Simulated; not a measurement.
**BeBr+ (triplet): correlated methods under varied settings at distance Br1–Be2 = 7.744 Å**

What do other methods and options give for BeBr+ (triplet) at this geometry, and how long do they take?

Method: the settings change from run to run; program: unnamed code, Gaussian basis.

39 further runs of the same task are left out: 22 for a known fault of the program, 13 that didn't finish, 4 set aside as unsound or not needed.

## 1. The system

The geometry derives from a PBE0/def2-TZVP stationary point (not a proven minimum). One bond is set to the value named and the two fragments are kept rigid. No spin-orbit coupling is included. The filled d shell of Br may be among the frozen orbitals whatever the setting's name suggests; the logs give the count.

2 atoms, charge 1, spin multiplicity 3.

Atoms are counted from 1 here; the program's logs count them from 0.

No contacts short enough for the rule that draws bonds.

Coordinates:

```xyz
2
BeBr
Br    0.0000    0.0000    0.0000
Be    0.0000    0.0000    7.7440
```

## 2. HF/def2-mTZVP

in.yaml reads:

```yaml
crystal:
  periodic: [false, false, false]
  atoms:
    - {symbol: Br, position_ang: [0.000000, 0.000000, 0.000000]}
    - {symbol: Be, position_ang: [0.000000, 0.000000, 7.744000]}
basis:
  gaussian: {orbitals: def2-mTZVP}
total_charge: 1
magnetization: {spin_polarized: false, initial_magnetization: 2}
hamiltonian: {xc: hf}
scf: {lower_state_search: light}
output: {orbitals: {seedname: orbitals}}
```

Launch:

```sh
$ dft run in.yaml --threads 1 --pin off --events-out ev --progress --plain --max-ram 2393MiB
```

Log:

```text
Functional definition: HF
  name "HF"
  cite "Fock, Z. Phys. 61, 126 (1930) doi:10.1007/BF01340294"
  parent pbe
  exchange = exact_x
  correlation = 0
465 factors; integrals over basis functions are off by at most 1.8e-4 eV
mean field evaluation 1: about -70386.0330 eV, gradient 1.7e1 eV
mean field evaluation 2: about -70386.0348 eV, gradient 1.7e1 eV
mean field evaluation 4: about -70386.5644 eV, gradient 8.1e0 eV
mean field evaluation 8: about -70386.8536 eV, gradient 4.6e-2 eV
mean field evaluation 16: about -70386.8530 eV, gradient 1.7e-6 eV
mean field evaluation 32: about -70386.7490 eV, gradient 6.4e0 eV
mean field evaluation 64: about -70386.7507 eV, gradient 9.6e0 eV
mean field -70386.85299143 eV, -2586.6691375124 hartree, gradient 1.7e-6 eV, S^2 2.000000; 4 other end points of the search recorded, 0 dependent functions left out
reference -70386.85299143 eV, -2586.6691375124 hartree; 20, 18 occupied and 27, 29 virtual orbitals, 465 factors
Total energy: -70386.85299143 eV, -2586.6691375124 hartree
```

Wall time 2.3 s (1 thread of AMD EPYC, shared host).

## 3. CASSCF(2,6)/cc-pVDZ

in.yaml reads:

```yaml
crystal:
  periodic: [false, false, false]
  atoms:
    - {symbol: Br, position_ang: [0.000000, 0.000000, 0.000000]}
    - {symbol: Be, position_ang: [0.000000, 0.000000, 7.744000]}
basis:
  gaussian: {orbitals: cc-pVDZ}
total_charge: 1
magnetization: {spin_polarized: false, initial_magnetization: 2}
correlation: {active_space: {window: {electrons: 2, orbitals: 6}, states: [{multiplicity: 3, weights: [0.5, 1, 1, 1]}]}}
output: {forces: true}
```

Launched as before.

Log (excerpt; [...] marks lines left out):

```text
Functional definition: HF
  name "HF"
  cite "Fock, Z. Phys. 61, 126 (1930) doi:10.1007/BF01340294"
  parent pbe
[...]
692 factors; integrals over basis functions are off by at most 1.3e-7 eV
[...]
mean field -70386.08176455 eV, -2586.6407954473 hartree, gradient 1.5e-6 eV, S^2 2.000000; 8 other end points of the search recorded, 0 dependent functions left out
reference -70386.08176455 eV, -2586.6407954473 hartree; 20, 18 occupied and 21, 23 virtual orbitals, 692 factors
state -70386.08144849 eV, -2586.6407838326 hartree
state -70382.09547501 eV, -2586.4943020089 hartree
state -70382.09510402 eV, -2586.4942883754 hartree
state -70382.09387479 eV, -2586.4942432017 hartree
[...]
Total energy: -70382.66433659 eV, -2586.5152072863 hartree
Atom 0 at     0.000000     0.000000     0.000000 Å, force    -0.000000     0.000000     0.005124 eV/Å
Atom 1 at     0.000000     0.000000     7.744000 Å, force     0.000000    -0.000000    -0.005124 eV/Å
Dipole moment:    -0.000000     0.000000     6.926898 e Å
```

Wall time 18 s (1 thread of AMD EPYC, shared host).

From the report: 36 determinants; active occupations (of the averaged states) 1.00, 0.29, 0.29, 0.29, 0.14, 0.00.

## 4. MRCISD+Q(relaxed)(8,6)/cc-pVDZ

in.yaml reads:

```yaml
crystal:
  periodic: [false, false, false]
  atoms:
    - {symbol: Br, position_ang: [0.000000, 0.000000, 0.000000]}
    - {symbol: Be, position_ang: [0.000000, 0.000000, 7.744000]}
basis:
  gaussian: {orbitals: cc-pVDZ}
total_charge: 1
magnetization: {spin_polarized: false, initial_magnetization: 2}
correlation: {method: fic_mrcisd_q_relaxed, electrons: outside_noble_gas, active_space: {window: {electrons: 8, orbitals: 6}, states: [{multiplicity: 3, weights: [1, 0.5, 0.5, 1]}]}}
accuracy: high
```

Launched as before.

Log (excerpt; [...] marks lines left out):

```text
Functional definition: HF
  name "HF"
  cite "Fock, Z. Phys. 61, 126 (1930) doi:10.1007/BF01340294"
  parent pbe
[...]
652 factors; integrals over basis functions are off by at most 4.6e-9 eV
[...]
mean field -70386.08176456 eV, -2586.6407954480 hartree, gradient 2.0e-8 eV, S^2 2.000000; 8 other end points of the search recorded, 0 dependent functions left out
reference -70386.08176456 eV, -2586.6407954480 hartree; 20, 18 occupied and 21, 23 virtual orbitals, 652 factors
state -70385.94249334 eV, -2586.6356773248 hartree
state -70385.90983188 eV, -2586.6344770384 hartree
state -70385.88192165 eV, -2586.6334513563 hartree
state -70383.26393756 eV, -2586.5372422156 hartree
contracted CI cycle   1: correlation -0.00000000 eV, -0.0000000000 hartree, residual 1.34e1 eV
contracted CI cycle   2: correlation -2.94377923 eV, -0.1081818912 hartree, residual 1.95e0 eV
[...]
contracted CI cycle  13: correlation -3.49858321 eV, -0.1285705615 hartree, residual 2.50e-4 eV
contracted CI cycle  14: correlation -3.49858321 eV, -0.1285705616 hartree, residual 6.28e-5 eV
contracted CI cycle  15: correlation -3.49858321 eV, -0.1285705616 hartree, residual 2.11e-5 eV
contracted CI cycle  16: correlation -3.49858321 eV, -0.1285705616 hartree, residual 6.27e-6 eV
contracted CI cycle  17: correlation -3.49858321 eV, -0.1285705616 hartree, residual 2.03e-6 eV
contracted CI cycle  18: correlation -3.49858321 eV, -0.1285705616 hartree, residual 1.18e-6 eV
contracted CI cycle  19: correlation -3.49858321 eV, -0.1285705616 hartree, residual 1.00e-6 eV
contracted CI cycle  20: correlation -3.49858321 eV, -0.1285705616 hartree, residual 6.71e-7 eV
contracted CI cycle  21: correlation -3.49858321 eV, -0.1285705616 hartree, residual 3.30e-7 eV
state -70383.26393756 eV, -2586.5372422156 hartree; corrected -70387.11906078 eV, -2586.6789153806 hartree
Total energy: -70388.45653656 eV, -2586.7280667090 hartree
```

Run time: 17 s. Hardware: 1 thread of AMD EPYC, shared host.

From the report: 56 determinants; active occupations (of the averaged states) 2.00, 1.67, 1.50, 1.50, 1.30, 0.04.

## 5. BCCD(T) on UHF/def2-SVP

in.yaml reads:

```yaml
crystal:
  periodic: [false, false, false]
  atoms:
    - {symbol: Br, position_ang: [0.000000, 0.000000, 0.000000]}
    - {symbol: Be, position_ang: [0.000000, 0.000000, 7.744000]}
basis:
  gaussian: {orbitals: def2-SVP}
total_charge: 1
magnetization: {spin_polarized: true, initial_magnetization: 2}
correlation: {method: bccd_t, electrons: outside_noble_gas}
```

The command is unchanged.

Log (excerpt; [...] marks lines left out):

```text
Functional definition: HF
  name "HF"
  cite "Fock, Z. Phys. 61, 126 (1930) doi:10.1007/BF01340294"
  parent pbe
[...]
434 factors; integrals over basis functions are off by at most 7.3e-5 eV
[...]
mean field -70377.99379048 eV, -2586.3435678827 hartree, gradient 2.6e-6 eV, S^2 2.005909; 11 other end points of the search recorded, 0 dependent functions left out
determinant -70377.99379048 eV, -2586.3435678827 hartree, with singles and doubles -70381.04703711 eV, -2586.4557726267 hartree
determinant -70377.96602476 eV, -2586.3425475111 hartree, with singles and doubles -70381.02049784 eV, -2586.4547973267 hartree
determinant -70375.15982830 eV, -2586.2394216934 hartree, with singles and doubles -70378.92013484 eV, -2586.3776104100 hartree
determinant -70375.15868293 eV, -2586.2393796020 hartree, with singles and doubles -70378.90488712 eV, -2586.3770500666 hartree
[...]
determinant -70375.15982830 eV, -2586.2394216934 hartree, with singles and doubles -70378.90573979 eV, -2586.3770814017 hartree
determinant -70377.99379048 eV, -2586.3435678827 hartree, with singles and doubles -70381.04891981 eV, -2586.4558418147 hartree
determinant -70377.96602476 eV, -2586.3425475111 hartree, with singles and doubles -70381.02235684 eV, -2586.4548656436 hartree
15 core orbitals not correlated: weight in the atoms' cores, before any rotation towards them, 1.000 or more for the frozen orbitals, at most 0.000 for the correlated occupied ones
reference -70377.99379048 eV, -2586.3435678827 hartree; 5, 3 occupied and 21, 23 virtual orbitals, 434 factors
second order -2.65318154 eV of doubles, -0.00000000 eV of singles
cycle   1  -3.05410577 eV  change    1.0e-3 eV  update   5.8e-4
[...]
cycle   5  -3.05404755 eV  change   -1.7e-6 eV  update   5.6e-6
perturbative correction -0.03708145 eV, -0.0013627180 hartree
Total energy: -70381.08491948 eV, -2586.4571647780 hartree
```

It took 12 s on 1 thread of AMD EPYC, shared host.

From the report: ⟨S²⟩ of the determinant 2.006 (pure triplet: 2.00); correlation -3.0911 eV; largest double amplitude 0.05.

## 6. CCSDT(Q) on UHF/cc-pVDZ

in.yaml reads:

```yaml
crystal:
  periodic: [false, false, false]
  atoms:
    - {symbol: Br, position_ang: [0.000000, 0.000000, 0.000000]}
    - {symbol: Be, position_ang: [0.000000, 0.000000, 7.744000]}
basis:
  gaussian: {orbitals: cc-pVDZ}
total_charge: 1
magnetization: {spin_polarized: true, initial_magnetization: 2}
correlation: {method: ccsdt_q, electrons: outside_noble_gas, diis_vectors: 1}
```

The command is unchanged.

Log (excerpt; [...] marks lines left out):

```text
Functional definition: HF
  name "HF"
  cite "Fock, Z. Phys. 61, 126 (1930) doi:10.1007/BF01340294"
  parent pbe
[...]
692 factors; integrals over basis functions are off by at most 1.3e-7 eV
[...]
mean field -70386.17613671 eV, -2586.6442635605 hartree, gradient 7.5e-6 eV, S^2 2.005598; 10 other end points of the search recorded, 0 dependent functions left out
determinant -70386.17613671 eV, -2586.6442635605 hartree, with singles and doubles -70389.07884367 eV, -2586.7509360737 hartree
determinant -70386.14818777 eV, -2586.6432364558 hartree, with singles and doubles -70389.05200027 eV, -2586.7499495968 hartree
determinant -70383.45362981 eV, -2586.5442132770 hartree, with singles and doubles -70387.05982050 eV, -2586.6767383408 hartree
determinant -70383.45251928 eV, -2586.5441724659 hartree, with singles and doubles -70387.06080613 eV, -2586.6767745619 hartree
determinant -70386.17613671 eV, -2586.6442635605 hartree, with singles and doubles -70389.07886693 eV, -2586.7509369285 hartree
determinant -70386.14818777 eV, -2586.6432364558 hartree, with singles and doubles -70389.05202119 eV, -2586.7499503657 hartree
15 core orbitals not correlated: weight in the atoms' cores, before any rotation towards them, 1.000 or more for the frozen orbitals, at most 0.000 for the correlated occupied ones
reference -70386.17613671 eV, -2586.6442635605 hartree; 5, 3 occupied and 21, 23 virtual orbitals, 692 factors
second order -2.51581588 eV of doubles, -0.00000000 eV of singles
cycle   1  -2.82693548 eV  change   -3.1e-1 eV  update   3.3e-2
[...]
cycle  34  -2.92994226 eV  change  -1.2e-11 eV  update   8.4e-7
perturbative correction -0.00367616 eV, -0.0001350965 hartree
Total energy: -70389.10975514 eV, -2586.7520720492 hartree
```

Wall time 61 s (1 thread of AMD EPYC, shared host).

From the report: ⟨S²⟩ of the determinant 2.006 (pure triplet: 2.00); correlation -2.9336 eV; T1 0.005; largest double amplitude 0.05.

## 7. All runs side by side

Where basis and cores are those of an earlier UCCSDT(Q)/cc-pVDZ run (-70389.1098 eV), and the state is the same kind, the miss against it is given.

```
                                                  level         correlated  functions  energy (eV)  from UCCSDT(Q) (meV)   time
                                          HF/def2-mTZVP                            47  -70386.8530                        2.3 s
           CASSCF(2,6)/cc-pVDZ (mean of several states)                            41  -70382.6643                         18 s
MRCISD+Q(relaxed)(8,6)/cc-pVDZ (mean of several states)  outside noble gas         41  -70388.4565                         17 s
                                BCCD(T) on UHF/def2-SVP  outside noble gas         41  -70381.0849                         12 s
                                CCSDT(Q) on UHF/cc-pVDZ  outside noble gas         41  -70389.1098                   0.0   61 s
```

## 8. Summary of results

| quantity | value |
| --- | --- |
| runs | 5 |
| quickest | HF/def2-mTZVP, 2.3 s |
| slowest | CCSDT(Q) on UHF/cc-pVDZ, 61 s |

Total energies in different bases, with other cores or another treatment of relativity can't be set against each other. CCSDT(Q) on UHF/cc-pVDZ took 27 times as long as HF/def2-mTZVP; the jobs differ in more than the method.
